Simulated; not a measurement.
# FeCo3: convergence and cost, part 2 of 4

The task, for FeCo3: see how the k-point mesh on the displaced cell moves the results.

DFT PBE, scalar-relativistic, plane waves, PAW. The steps go on from the part before.

**4. K-point mesh on the displaced cell set to 2×2×2**

File input.yaml:

```yaml
crystal:
  lattice:
    - [3.5721540735, -0.0275255438, -0.0181245131]
    - [-0.0275255438, 3.5689489459, -0.0232513138]
    - [-0.0181245131, -0.0232513138, 3.507546981]
  atoms:
    - { symbol: Fe, position: [0.0260725471, 0.0326027914, -0.0477834004], spin: 2.67 }
    - { symbol: Co, position: [0.4579454134, 0.4883795985, -0.0513251958], spin: 1.78 }
    - { symbol: Co, position: [0.5097400828, -0.0474838799, 0.5185504739], spin: 1.78 }
    - { symbol: Co, position: [0.0107045508, 0.4478103975, 0.4990532067], spin: 1.75 }
basis:
  ecutwfc: 420
kpoints:
  mp_grid: { grid: [2, 2, 2] }
hamiltonian:
  xc: pbe
scf:
  occupations: { method: gaussian, width: 0.1 }
output:
  forces: true
  stress: true
  eigenvalues: true
  populations: true
magnetization:
  spin_polarized: true
```

The run is started by

```sh
dft run input.yaml --threads 1 --pin off --max-ram 2560MiB --backend cpu --events-out ev --progress --plain --runs-dir out
```

Standard output:

```text
Warning: RAYON_NUM_THREADS=1 ignored (pool sized by the plan → 1); use --threads N
Engine: dft, aarch64-unknown-linux-gnu
Pseudopotentials: kind: paw
Pseudopotential: Fe, paw, valence charge 16, recommended cutoff 420 eV (normal), Fe.paw
Pseudopotential: Co, paw, valence charge 17, recommended cutoff 420 eV (normal), Co.paw
Functional definition: PBE
  parameter kappa = 0.804
  parameter beta = 0.06672455060314922
  exchange = pbe_x(kappa = kappa, mu = beta*pi^2/3)
  correlation = pbe_c(beta = beta)
Crystal: 4 atoms, lattice volume = 44.711 Å³
Basis set: ecut = 420 eV, 877 PW (Γ), exchange–correlation on 48×48×48 points (8 copies of the dense FFT grid, shifted against one another)
Bands: 45, of which v1, the nominal top of the filled ones, is band 34 counted from 1 (33 counted from 0)
Symmetry: 1 space group operations
Space group: P1 (ITA 1), of the structure as read, at distance tolerance 3.5e-5 Å
Magnetic group: BNS 1.1 (UNI 1), of the structure as read, at distance tolerance 3.5e-5 Å
k-points: 8
Non-local potential: Fe, projectors of the file, l = 0: 3, l = 1: 2, l = 2: 3, l = 3: 1
Non-local potential: Co, projectors of the file, l = 0: 3, l = 1: 2, l = 2: 3, l = 3: 1
PAW form: soft (Blöchl's): semilocal exchange-correlation on the pseudo side does not see the compensation charge
PAW one-centre angular grid: Fe, 590 points (default); XC on 64 Gauss nodes
PAW one-centre angular grid: Co, 590 points (default); XC on 64 Gauss nodes
Initial density: superposition of atomic densities (chi_scale 0.1, normalization cell)
Starting moments: Σ|m| = 7.98 μB on 4 of 4 sites
Initial wavefunctions: pseudopotential atomic-orbital guess
Functional: x = pbe(κ = 0.804, μ = 0.2195149727645171), c = pbe(β = 0.06672455060314922)
SCF iter   1: F=—  HF=-19856.478593 eV  |F-HF|=—  |Δ(HF+E_count)|=         —  Δρ=9.81e-2 (↑9.81e-2 ↓5.10e-2)  dr2=4.80e0  dr2_m=7.66e-1  M=5.948 μB ∫|m|=6.090 μB  β_m=0.30  ethr=3.10e-3  ⟨swp⟩=7.5  Hψ=2557  notcnv=0  defer=9
Mixer restart at iter 1: flushing history
preconditioner: auto → Kerker (q_TF=auto, 2.919 Å⁻¹)  [metal: Δε(μ)=0.081 eV  Ē_g=7.987 eV  σ=0.100 eV  W_gap=0.43  n_scr=18 (ndim 8)  ℏωp=32.9 eV  f_vac=0.000  D(μ)=5.08/eV (n_scr^D=80)]
spin=Collinear: Kerker preconditioning applied to the charge; magnetization (m = ρ↑ − ρ↓) channel mixes plain (no charge-response kernel on spin).
SCF iter   2: F=—  HF=-19855.095854 eV  |F-HF|=—  |Δ(HF+E_count)|=    1.38e0  Δρ=3.47e-2 (↑1.73e-2 ↓3.47e-2)  dr2=7.59e-1  dr2_m=1.55e-1  M=6.803 μB ∫|m|=6.990 μB  β_m=0.33  ethr=3.10e-3  ⟨swp⟩=2.8  Hψ=1207  notcnv=0  defer=69
SCF iter   3: F=—  HF=-19856.109344 eV  |F-HF|=—  |Δ(HF+E_count)|=    1.01e0  Δρ=2.30e-2 (↑2.29e-2 ↓2.30e-2)  dr2=3.40e-1  dr2_m=1.60e-1  M=6.983 μB ∫|m|=7.257 μB  β_m=0.67  ethr=1.13e-3  ⟨swp⟩=2.0  Hψ=825  notcnv=0  defer=69
SCF iter   4: F=—  HF=-19857.285576 eV  |F-HF|=—  |Δ(HF+E_count)|=    1.18e0  Δρ=2.98e-2 (↑2.98e-2 ↓1.41e-2)  dr2=3.74e-1  dr2_m=1.02e-1  M=6.922 μB ∫|m|=7.408 μB  β_m=0.83  ethr=5.08e-4  ⟨swp⟩=2.1  Hψ=1094  notcnv=0  defer=69
SCF iter   5: F=—  HF=-19857.688955 eV  |F-HF|=—  |Δ(HF+E_count)|=   4.03e-1  Δρ=1.69e-2 (↑1.48e-2 ↓1.69e-2)  dr2=8.97e-2  dr2_m=7.03e-2  M=6.862 μB ∫|m|=7.439 μB  β_m=0.66  ethr=5.08e-4  ⟨swp⟩=2.6  Hψ=1480  notcnv=0  defer=69
SCF iter   6: F=—  HF=-19857.682096 eV  |F-HF|=—  |Δ(HF+E_count)|=   6.86e-3  Δρ=9.12e-3 (↑9.06e-3 ↓9.12e-3)  dr2=1.13e-2  dr2_m=3.01e-2  M=6.862 μB ∫|m|=7.454 μB  β_m=0.67  ethr=1.34e-4  ⟨swp⟩=2.0  Hψ=1219  notcnv=0  defer=69
SCF iter   7: F=—  HF=-19857.679181 eV  |F-HF|=—  |Δ(HF+E_count)|=   2.91e-3  Δρ=6.37e-3 (↑6.15e-3 ↓6.37e-3)  dr2=6.91e-3  dr2_m=1.36e-2  M=6.903 μB ∫|m|=7.493 μB  β_m=0.84  ethr=1.69e-5  ⟨swp⟩=2.0  Hψ=1167  notcnv=0  defer=69
SCF iter   8: F=—  HF=-19857.680046 eV  |F-HF|=—  |Δ(HF+E_count)|=   8.65e-4  Δρ=1.48e-3 (↑1.48e-3 ↓1.22e-3)  dr2=1.50e-3  dr2_m=1.94e-4  M=6.895 μB ∫|m|=7.479 μB  β_m=0.74  ethr=1.03e-5  ⟨swp⟩=2.0  Hψ=1264  notcnv=0  defer=69
SCF iter   9: F=—  HF=-19857.679932 eV  |F-HF|=—  |Δ(HF+E_count)|=   1.14e-4  Δρ=1.43e-3 (↑1.43e-3 ↓1.20e-3)  dr2=7.79e-4  dr2_m=4.34e-4  M=6.894 μB ∫|m|=7.481 μB  β_m=0.71  ethr=2.23e-6  ⟨swp⟩=2.2  Hψ=1058  notcnv=0  defer=69
SCF iter  10: F=—  HF=-19857.679906 eV  |F-HF|=—  |Δ(HF+E_count)|=   2.57e-5  Δρ=7.21e-4 (↑7.21e-4 ↓4.80e-4)  dr2=7.35e-5  dr2_m=1.30e-4  M=6.892 μB ∫|m|=7.483 μB  β_m=0.86  ethr=1.16e-6  ⟨swp⟩=2.4  Hψ=947  notcnv=0  defer=69
SCF iter  11: F=—  HF=-19857.679966 eV  |F-HF|=—  |Δ(HF+E_count)|=   5.99e-5  Δρ=1.60e-4 (↑1.60e-4 ↓1.44e-4)  dr2=2.07e-5  dr2_m=2.17e-6  M=6.888 μB ∫|m|=7.483 μB  β_m=0.93  ethr=1.10e-7  ⟨swp⟩=2.0  Hψ=1001  notcnv=0  defer=69
SCF iter  12: F=—  HF=-19857.679974 eV  |F-HF|=—  |Δ(HF+E_count)|=   8.24e-6  Δρ=1.15e-4 (↑6.49e-5 ↓1.15e-4)  dr2=8.74e-6  dr2_m=8.71e-7  M=6.888 μB ∫|m|=7.485 μB  β_m=0.96  ethr=3.09e-8  ⟨swp⟩=2.2  Hψ=1056  notcnv=0  defer=69
SCF iter  13: F=—  HF=-19857.679977 eV  |F-HF|=—  |Δ(HF+E_count)|=   2.47e-6  Δρ=1.39e-4 (↑1.39e-4 ↓1.12e-4)  dr2=1.15e-5  dr2_m=1.60e-6  M=6.889 μB ∫|m|=7.486 μB  β_m=0.96  ethr=1.30e-8  ⟨swp⟩=2.0  Hψ=1243  notcnv=0  defer=69
SCF iter  14: F=—  HF=-19857.679976 eV  |F-HF|=—  |Δ(HF+E_count)|=   1.18e-6  Δρ=5.77e-5 (↑2.54e-5 ↓5.77e-5)  dr2=2.06e-6  dr2_m=1.99e-7  M=6.888 μB ∫|m|=7.486 μB  β_m=0.93  ethr=1.30e-8  ⟨swp⟩=2.0  Hψ=1243  notcnv=0  defer=69
SCF iter  15: F=—  HF=-19857.679976 eV  |F-HF|=—  |Δ(HF+E_count)|=   8.57e-8  Δρ=5.34e-5 (↑5.34e-5 ↓4.21e-5)  dr2=1.70e-6  dr2_m=1.50e-7  M=6.888 μB ∫|m|=7.486 μB  β_m=0.72  ethr=3.07e-9  ⟨swp⟩=2.0  Hψ=1227  notcnv=0  defer=69
SCF iter  16: F=—  HF=-19857.679975 eV  |F-HF|=—  |Δ(HF+E_count)|=   2.44e-7  Δρ=2.68e-5 (↑1.14e-5 ↓2.68e-5)  dr2=3.73e-7  dr2_m=4.98e-8  M=6.888 μB ∫|m|=7.486 μB  β_m=0.74  ethr=2.54e-9  ⟨swp⟩=2.1  Hψ=997  notcnv=0  defer=69
SCF iter  17: F=—  HF=-19857.679975 eV  |F-HF|=—  |Δ(HF+E_count)|=   2.95e-8  Δρ=1.30e-5 (↑1.30e-5 ↓9.41e-6)  dr2=9.28e-8  dr2_m=2.00e-8  M=6.888 μB ∫|m|=7.486 μB  β_m=0.87  ethr=5.57e-10  ⟨swp⟩=2.1  Hψ=1041  notcnv=0  defer=69
SCF iter  18: F=—  HF=-19857.679975 eV  |F-HF|=—  |Δ(HF+E_count)|=   5.25e-9  Δρ=6.06e-6 (↑3.14e-6 ↓6.06e-6)  dr2=2.58e-8  dr2_m=2.17e-9  M=6.888 μB ∫|m|=7.486 μB  β_m=0.80  ethr=1.38e-10  ⟨swp⟩=2.0  Hψ=970  notcnv=0  defer=69
SCF iter  19: F=-19857.679975 eV  HF=-19857.679975 eV  |F-HF|=6.00e-8  |Δ(HF+E_count)|=   1.62e-9  Δρ=1.06e-5 (↑2.84e-6 ↓1.06e-5)  dr2=6.66e-8  dr2_m=6.67e-9  M=6.888 μB ∫|m|=7.486 μB  ethr=3.84e-11  ⟨swp⟩=7.8  Hψ=2718  notcnv=0
SCF 1 converged in 19 iterations: F = -19857.679975 eV  dr2 = 6.66e-8
SCF converged after 19 iterations
Magnetization: 6.8881 μB (36.9440 up, 30.0560 down)
Absolute magnetization: 7.4896 μB (∫|ρ↑−ρ↓|, with the PAW one-centre terms)
Spin contamination: 0.1829 ħ² per cell (⟨S²⟩ above its minimum at these occupations)
Per-site moments (μB) at R_I (Å): [(2.4414196719139607, 0.9026353136228679), (1.588303433071755, 0.9177801464800552), (1.5264294563657987, 0.9330594689074678), (1.501600155043096, 0.9026353136228679)]
Free energy (F): -19857.679975 eV
Harris-Foulkes:  -19857.679975 eV  (|F-HF|=6.00e-8)
Internal energy: -19857.654886 eV  (E = F + TS)
E sigma→0 (E₀):  -19857.667431 eV
Entropy (-TS):   -0.025089 eV (-6.272 meV/atom)
Fermi energy:    18.271848 eV
--- Per-component energies (eV) ---
  E_band       = -969.708899
  E_kinetic    = 1715.505855
  E_local      = -10934.261174  (includes V_loc(G=0)·N_el)
  E_nonlocal   = 1585.184826
  E_hartree    = 4601.438744
  E_xc         = -595.263146
  E_vxc        = -767.852333  (∫ρ·V_xc dr)
  E_paw        = -5915.420950  (= ΣΔE_a)
  E_vpaw       = -1771.162486  (= ΣTr[D̂ρ^β])
  E_aug_tail   = 0.001097  (compensation charges beyond the density's cutoff)
  E_ewald      = -10314.840140
  E_smearing   = -0.025089  (= −TS)
  E_closure    = 0.000000  (closes the sum)
  Σ components = -19857.679975   (vs F -19857.679975, Δ=0.00e0)
--- Forces (eV/Å), atoms counted from 1 ---
  atom   1  Fe    -1.01523847    -1.94315223     1.45587749
  atom   2  Co     1.73224868     0.05463577     1.62446045
  atom   3  Co     0.18703277     0.49937742    -1.45889743
  atom   4  Co    -0.90396423     1.38911821    -1.62139097
  max |Σ_I F_I| component: 7.87e-5 eV/Å
--- Stress (GPa, compression-positive) ---
        7.093403       3.763136      -0.454815
        3.763133       9.562904      -3.435327
       -0.454819      -3.435328      12.646044
  P = ⅓ Tr σ = 9.7675 GPa (97.675 kbar)
--- Band table (eV; the first three rows and the last of 16) ---
  k-point 0 ↑: bands = ["-77.7299", "-77.5291", "-77.4767", "-70.1111", "-41.1313", "-41.0259", "-41.0104", "-40.8710", "-40.8203", "-40.8055", "-40.7236", "-40.6730", "-40.5908", "-36.1964", "-36.1535", "-36.1224", "9.4949", "13.0057", "13.1593", "13.3561", "13.5328", "13.7832", "13.8528", "15.4572", "15.7399", "15.9050", "16.6713", "16.7853", "17.3877", "17.5037", "17.6310", "17.7051", "17.7560", "17.8450", "17.9063", "18.0368", "18.2039", "20.9155", "21.1542", "21.4308", "27.2521", "27.4338", "27.8441", "32.5994", "32.9822"]
  k-point 1 ↑: bands = ["-77.7263", "-77.5317", "-77.4770", "-70.1111", "-41.1060", "-41.0042", "-40.9894", "-40.9034", "-40.8406", "-40.8131", "-40.7287", "-40.6784", "-40.5929", "-36.1978", "-36.1565", "-36.1269", "12.1212", "12.4958", "13.8279", "13.9231", "14.2261", "14.5627", "14.6776", "14.9455", "15.2155", "15.4720", "15.7922", "16.0891", "16.3935", "16.7973", "16.8515", "17.0221", "17.0525", "17.2325", "17.2631", "17.6528", "17.8959", "18.0996", "25.0318", "25.5574", "26.5284", "26.8700", "28.0910", "28.5116", "29.9360"]
  k-point 2 ↑: bands = ["-77.7273", "-77.5263", "-77.4817", "-70.1111", "-41.1223", "-41.0173", "-40.9827", "-40.8819", "-40.8327", "-40.8051", "-40.7001", "-40.6807", "-40.6321", "-36.2008", "-36.1568", "-36.1232", "12.1815", "12.3330", "13.9932", "14.0344", "14.1612", "14.6157", "14.8462", "14.9081", "15.0747", "15.3100", "15.8436", "16.0864", "16.4034", "16.5690", "16.7590", "16.7929", "17.0312", "17.1946", "17.4254", "17.5443", "17.9515", "18.0822", "25.7351", "26.1385", "26.2025", "26.7796", "28.2738", "28.4929", "29.6051"]
  k-point 7 ↓: bands = ["-75.7656", "-75.6719", "-75.6027", "-67.1702", "-39.2755", "-39.1872", "-39.1273", "-39.0361", "-38.9325", "-38.9104", "-38.8916", "-38.8507", "-38.8238", "-33.3362", "-33.2808", "-33.2563", "14.0530", "14.1420", "14.2053", "14.3153", "16.7821", "16.9744", "17.1088", "17.1687", "17.2268", "17.3969", "17.5048", "17.6021", "17.9343", "18.0770", "18.2370", "18.2761", "19.3599", "19.4679", "19.5502", "19.8278", "19.9337", "20.0281", "20.1009", "20.2914", "25.0094", "25.1686", "25.4622", "25.7245", "39.3808"]
--- Löwdin populations: 4 sites ---
  site symbol       q [e]    m [muB]
     0     Fe     15.7361     2.5564
     1     Co     16.7213     1.5866
     2     Co     16.7415     1.5215
     3     Co     16.7437     1.4976
  spilling = 0.015782 (of n_electrons = 67.000000)
```

Wall time 6 s (1 thread of Arm Neoverse V2, shared host); peak memory 0.39 GiB.

Result: -4964.4169 eV/atom at zero smearing, pressure 9.77 GPa, largest force 2.632 eV/Å and no gap on the mesh. Site moments in spheres: Fe +2.44, Co +1.59, Co +1.53, Co +1.50 μB; cell moment 6.89 μB.

(Part 2 of 4 ends here.)
